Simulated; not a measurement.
# BiTe: trial inputs, part 2 of 2

The task: vary one input for BiTe at random, run each variation, and where one fails, undo its changes one group at a time.

DFT PBE, scalar-relativistic, plane waves, PAW for the reference; the trials change it, as their inputs show. The steps go on from the part before.

These settings were drawn at random to show what each does; none of the numbers is a converged property of the crystal.

The input of step 2, to which the differences refer:

```yaml
crystal:
  lattice:
    - [0.0, 3.235, 3.235]
    - [3.235, 0.0, 3.235]
    - [3.235, 3.235, 0.0]
  atoms:
    - { symbol: Bi, position: [0.0, 0.0, 0.0] }
    - { symbol: Te, position: [0.5, 0.5, 0.5] }
basis:
  ecutwfc: 420
kpoints:
  mp_grid: { grid: [4, 4, 4] }
hamiltonian:
  xc: pbe
scf:
  occupations: { method: gaussian, width: 0.1 }
output:
  forces: true
  stress: true
  eigenvalues: true
```

### Step 7. Trial 5

Input file input.yaml:

```yaml
crystal:
  lattice:
    - [0.0, 3.3990713535, 3.3990713535]
    - [3.3990713535, 0.0, 3.3990713535]
    - [3.3990713535, 3.3990713535, 0.0]
  atoms:
    - { symbol: Bi, position: [0.0, 0.0, 0.0] }
    - { symbol: Te, position: [0.5, 0.5, 0.5] }
  symmetry: { time_reversal: false }
basis:
  ecutwfc: 420
kpoints:
  mp_grid: { grid: [4, 4, 4], kspacing: 0.4 }
hamiltonian:
  xc: pbe
scf:
  occupations: { method: gaussian, width: 0.1 }
  convergence: { dr2_threshold: "1e-3 eV" }
  max_iter: 69
output:
  forces: true
  stress: true
  eigenvalues: true
```

Launch:

```bash
dft run input.yaml --threads 1 --pin off --max-ram 1331MiB --backend cpu --events-out ev --progress --plain --runs-dir out
```

Standard output:

```text
Error: inconsistent input (crystal.symmetry.time_reversal, crystal.symmetry.detect): time_reversal: false is refused where crystal.symmetry.detect is not typed false — with detection left on, false cannot take time reversal from the run: detection, or the section that takes its place, decides whether it is kept; type detect: false (a key that needs symmetry detection or time reversal refuses this as the deck is read) to solve every point of the mesh, or of kpoints.list, by itself, or drop time_reversal
```

Run time: 0.03 s. Hardware: 1 thread, shared host; peak memory 0.05 GiB.

The program refuses the input.

### Step 8. Trial 5, with the structure set back

input.yaml, as its differences from that of step 7:

```diff
@@ -2,5 +2,5 @@
   lattice:
-    - [0.0, 3.3990713535, 3.3990713535]
-    - [3.3990713535, 0.0, 3.3990713535]
-    - [3.3990713535, 3.3990713535, 0.0]
+    - [0.0, 3.235, 3.235]
+    - [3.235, 0.0, 3.235]
+    - [3.235, 3.235, 0.0]
   atoms:
```

Launch:

```bash
dft run input.yaml --threads 1 --pin off --max-ram 1331MiB --backend cpu --events-out ev --progress --plain --runs-dir out
```

Standard output:

```text
Error: inconsistent input (crystal.symmetry.time_reversal, crystal.symmetry.detect): time_reversal: false is refused where crystal.symmetry.detect is not typed false — with detection left on, false cannot take time reversal from the run: detection, or the section that takes its place, decides whether it is kept; type detect: false (a key that needs symmetry detection or time reversal refuses this as the deck is read) to solve every point of the mesh, or of kpoints.list, by itself, or drop time_reversal
```

Run time: 0.04 s. Hardware: 1 thread, shared host; peak memory 0.05 GiB.

The program refuses the input.

### Step 9. Trial 5, with the symmetry keys set back

input.yaml, as its differences from that of step 8:

```diff
@@ -8,3 +8,2 @@
     - { symbol: Te, position: [0.5, 0.5, 0.5] }
-  symmetry: { time_reversal: false }
 basis:
```

Launch:

```bash
dft run input.yaml --threads 1 --pin off --max-ram 1331MiB --backend cpu --events-out ev --progress --plain --runs-dir out
```

Standard output:

```text
Error: invalid value for `kpoints.mp_grid.kspacing`: mutually exclusive with `grid` — set one or the other
```

Wall time 0.22 s (1 thread, shared host); peak memory 0.08 GiB.

The program refuses the input.

### Step 10. Trial 5, with the k-points set back

input.yaml, as its differences from that of step 9:

```diff
@@ -11,3 +11,3 @@
 kpoints:
-  mp_grid: { grid: [4, 4, 4], kspacing: 0.4 }
+  mp_grid: { grid: [4, 4, 4] }
 hamiltonian:
```

Launch:

```bash
dft run input.yaml --threads 1 --pin off --max-ram 1331MiB --backend cpu --events-out ev --progress --plain --runs-dir out
```

Standard output, cut to the lines that bear on the results:

```text
Warning: scf.convergence.dr2_threshold = 1e-3 eV is looser than this run's default, which is 1e-7 eV or tighter. The error in the forces grows as the threshold's square root, so leave the key out unless less accurate forces are enough
Warning: output.stress: scf.convergence.dr2_threshold = 1e-3 eV is looser than the 2e-10 eV advised for a printed stress (1e-10 eV for each atom of the cell: 2). What an SCF threshold leaves in a stress goes as its square root, and in the free energy as the threshold itself, and one [...]
Warning: RAYON_NUM_THREADS=1 ignored (pool sized by the plan → 1); use --threads N
[...]
Pseudopotentials: kind: paw
Pseudopotential: Bi, paw, valence charge 15, recommended cutoff 420 eV (normal), Bi.paw
Pseudopotential: Te, paw, valence charge 16, recommended cutoff 420 eV (normal), Te.paw
Functional definition: PBE
[...]
Crystal: 2 atoms, lattice volume = 67.710 Å³
Basis set: ecut = 420 eV, 1363 PW (Γ), exchange–correlation on 64×64×64 points (8 copies of the dense FFT grid, shifted against one another)
Bands: 20, of which v1, the nominal top of the filled ones, is band 16 counted from 1 (15 counted from 0)
Symmetry: 48 space group operations
Space group: Fm-3m (ITA 225), of the structure as read, at distance tolerance 4.1e-5 Å
k-points: 8 of 64
[...]
SCF iter   1: F=—  HF=-19376.684224 eV  |F-HF|=—  |Δ(HF+E_count)|=         —  Δρ=1.51e-3  dr2=2.87e-3  ethr=1.77e-3  ⟨swp⟩=5.9  Hψ=797  notcnv=0
[...]
SCF iter   6: F=-19376.682378 eV  HF=-19376.682378 eV  |F-HF|=1.64e-7  |Δ(HF+E_count)|=   7.39e-7  Δρ=2.76e-5  dr2=3.57e-7  ethr=6.96e-9  ⟨swp⟩=4.1  Hψ=708  notcnv=0
[...]
SCF converged after 6 iterations
Free energy (F): -19376.682378 eV
[...]
E sigma→0 (E₀):  -19376.673558 eV
Entropy (-TS):   -0.017640 eV (-8.820 meV/atom)
Fermi energy:    9.803752 eV
[...]
--- Forces (eV/Å), atoms counted from 1 ---
  atom   1  Bi    -0.00000000     0.00000000    -0.00000000
  atom   2  Te     0.00000000    -0.00000000     0.00000000
[...]
--- Stress (GPa, compression-positive) ---
        0.652910       0.000000      -0.000000
        0.000000       0.652910       0.000000
       -0.000000      -0.000000       0.652910
  P = ⅓ Tr σ = 0.6529 GPa (6.529 kbar)
--- Band table (eV; the first three rows and the last of 8) ---
  k-point 0: bands = ["-27.4505", "-27.4505", "-27.4505", "-27.4504", "-27.4504", "-13.3028", "-13.3028", "-13.3016", "-13.3016", "-13.3016", "-3.6867", "1.7177", "7.2827", "7.2827", "7.2827", "11.9893", "11.9893", "11.9893", "14.5196", "14.5196"]
[...]
```

Wall time 2.4 s (1 thread of an x86-64 CPU, shared host); peak memory 0.33 GiB.

The run converges in 6 SCF iterations on 8 irreducible k-points: the reference's energy to 0.01 meV per atom, pressure 0.65 GPa, no gap on the mesh. It warns that the SCF threshold is loose for the forces; that the typed SCF threshold is loose for the stress.

### Step 11. Trial 6

input.yaml, as its differences from that of step 2:

```diff
@@ -9,5 +9,5 @@
 basis:
-  ecutwfc: 420
+  ecutwfc: 510
 kpoints:
-  mp_grid: { grid: [4, 4, 4] }
+  mp_grid: { grid: [3, 5, 2] }
 hamiltonian:
@@ -16,2 +16,3 @@
   occupations: { method: gaussian, width: 0.1 }
+  lower_state_search: "off"
 output:
```

Launch:

```bash
dft run input.yaml --threads 1 --pin off --max-ram 1331MiB --backend cpu --events-out ev --progress --plain --runs-dir out
```

Standard output, cut to the lines that bear on the results:

```text
Warning: crystal.symmetry: narrowed to the stabiliser of the k-point mesh — unitary ops 48 → 2; excluded 46 operations that carry a point of the 3×5×2 mesh (shift [0, 0, 0]) off the mesh (the run samples exactly the mesh kpoints.mp_grid names, as under crystal.symmetry.detect: false, and [...]
Warning: RAYON_NUM_THREADS=1 ignored (pool sized by the plan → 1); use --threads N
[...]
Pseudopotentials: kind: paw
Pseudopotential: Bi, paw, valence charge 15, recommended cutoff 420 eV (normal), Bi.paw
Pseudopotential: Te, paw, valence charge 16, recommended cutoff 420 eV (normal), Te.paw
Functional definition: PBE
[...]
Crystal: 2 atoms, lattice volume = 67.710 Å³
Basis set: ecut = 510 eV, 1807 PW (Γ), exchange–correlation on 72×72×72 points (8 copies of the dense FFT grid, shifted against one another)
Bands: 20, of which v1, the nominal top of the filled ones, is band 16 counted from 1 (15 counted from 0)
Symmetry: 2 space group operations
k-points: 16 of 30
[...]
SCF iter   1: F=—  HF=-19376.604260 eV  |F-HF|=—  |Δ(HF+E_count)|=         —  Δρ=2.40e-3  dr2=5.86e-3  ethr=1.77e-3  ⟨swp⟩=6.4  Hψ=1654  notcnv=0
[...]
SCF iter   6: F=-19376.601198 eV  HF=-19376.601198 eV  |F-HF|=9.82e-9  |Δ(HF+E_count)|=   3.44e-7  Δρ=4.53e-6  dr2=1.06e-8  ethr=3.23e-10  ⟨swp⟩=9.0  Hψ=1843  notcnv=0
[...]
SCF converged after 6 iterations
Free energy (F): -19376.601198 eV
[...]
E sigma→0 (E₀):  -19376.595756 eV
Entropy (-TS):   -0.010884 eV (-5.442 meV/atom)
Fermi energy:    9.745173 eV
[...]
--- Forces (eV/Å), atoms counted from 1 ---
  atom   1  Bi     0.00000000     0.00000000     0.00000000
  atom   2  Te     0.00000000     0.00000000     0.00000000
[...]
--- Stress (GPa, compression-positive) ---
        0.873190       2.083503      -0.789455
        2.083503       1.412262       0.902054
       -0.789455       0.902054       0.121673
  P = ⅓ Tr σ = 0.8024 GPa (8.024 kbar)
--- Band table (eV; the first three rows and the last of 16) ---
  k-point 0: bands = ["-27.4246", "-27.4230", "-27.4177", "-27.4128", "-27.4103", "-13.4094", "-13.4038", "-13.3841", "-13.3645", "-13.3575", "-3.7004", "1.6948", "7.2504", "7.2936", "7.2994", "11.9523", "11.9681", "11.9816", "14.4984", "14.5057"]
[...]
```

It took 4.3 s on 1 thread of an x86-64 CPU, shared host; peak memory 0.37 GiB.

The run converges in 6 SCF iterations on 16 irreducible k-points: energy 38.9 meV per atom above the reference, pressure 0.80 GPa, no gap on the mesh. It warns that the mesh lowers the symmetry.

### Step 12. Trial 7

input.yaml, as its differences from that of step 2:

```diff
@@ -9,5 +9,6 @@
 basis:
-  ecutwfc: 420
+  ecutwfc: "19 Ha"
+  precision: f64
 kpoints:
-  mp_grid: { grid: [4, 4, 4] }
+  mp_grid: { kspacing: 1.4 }
 hamiltonian:
@@ -16,2 +17,4 @@
   occupations: { method: gaussian, width: 0.1 }
+  eigensolver: { kind: davidson, full_accuracy: true }
+  max_iter: 50
 output:
@@ -20 +23,2 @@
   eigenvalues: true
+  populations: true
```

Launch:

```bash
dft run input.yaml --threads 1 --pin off --max-ram 1331MiB --backend cpu --events-out ev --progress --plain --runs-dir out
```

Standard output, cut to the lines that bear on the results:

```text
[...]
SCF converged after 8 iterations
Free energy (F): -19375.173300 eV
[...]
E sigma→0 (E₀):  -19375.136456 eV
Entropy (-TS):   -0.073687 eV (-36.844 meV/atom)
Fermi energy:    8.955535 eV
[...]
--- Forces (eV/Å), atoms counted from 1 ---
  atom   1  Bi     0.00000000     0.00000000     0.00000000
  atom   2  Te    -0.00000000    -0.00000000    -0.00000000
[...]
--- Stress (GPa, compression-positive) ---
        6.377755      -0.000000       0.000000
        0.000000       6.377755      -0.000000
        0.000000      -0.000000       6.377755
  P = ⅓ Tr σ = 6.3778 GPa (63.778 kbar)
--- Band table (eV) ---
  k-point 0: bands = ["-26.5776", "-26.5776", "-26.5711", "-26.5711", "-26.5711", "-13.8913", "-13.8913", "-13.8913", "-13.8873", "-13.8873", "-3.6400", "1.7963", "7.4631", "7.4631", "7.4631", "11.9382", "11.9382", "11.9382", "14.5556", "14.5556"]
[...]
--- Löwdin populations: 2 sites ---
  site symbol       q [e]
     0     Bi     14.4294
     1     Te     16.4856
  spilling = 0.002740 (of n_electrons = 31.000000)
```

Run time: 3.7 s. Hardware: 1 thread of an x86-64 CPU, shared host; peak memory 0.33 GiB.

The run converges in 8 SCF iterations on 3 irreducible k-points: energy 769 meV per atom above the reference, pressure 6.38 GPa, no gap on the mesh.

### Step 13. Summary of the trials

What follows sums up all 2 parts.

| trial | keys drawn | first outcome | set back | last run, energy against the reference (per atom) | its CPU time |
| --- | --- | --- | --- | --- | --- |
| 1 | the band count, the wavefunction cutoff, the k-points, the search for lower states | converged | none | -811 meV | 3.1 s |
| 2 | the wavefunction cutoff | converged | none | 0.00 meV | 2.2 s |
| 3 | the task, the functional | converged | none | n/a | 44 s |
| 4 | the dispersion correction, the occupations, the functional | converged | none | n/a | 2.7 s |
| 5 | the structure, the SCF limits, the k-points, the symmetry keys | refused | the structure, the symmetry keys, the k-points | 0.00 meV | 2.4 s |
| 6 | the wavefunction cutoff, the k-points, the search for lower states | converged | none | 38.9 meV | 4.3 s |
| 7 | the wavefunction cutoff, the k-points, the outputs asked, the solver, the grid and accuracy keys | converged | none | 769 meV | 3.6 s |

Of the 7 drawn inputs in this table 6 converged at once. Energies (at zero smearing) are compared only where functional, U, dispersion, potentials, charge, fields and number of atoms are the reference's. The inputs are trials, many of them unsound on purpose. Their numbers show the effect of the settings and aren't properties of the material.
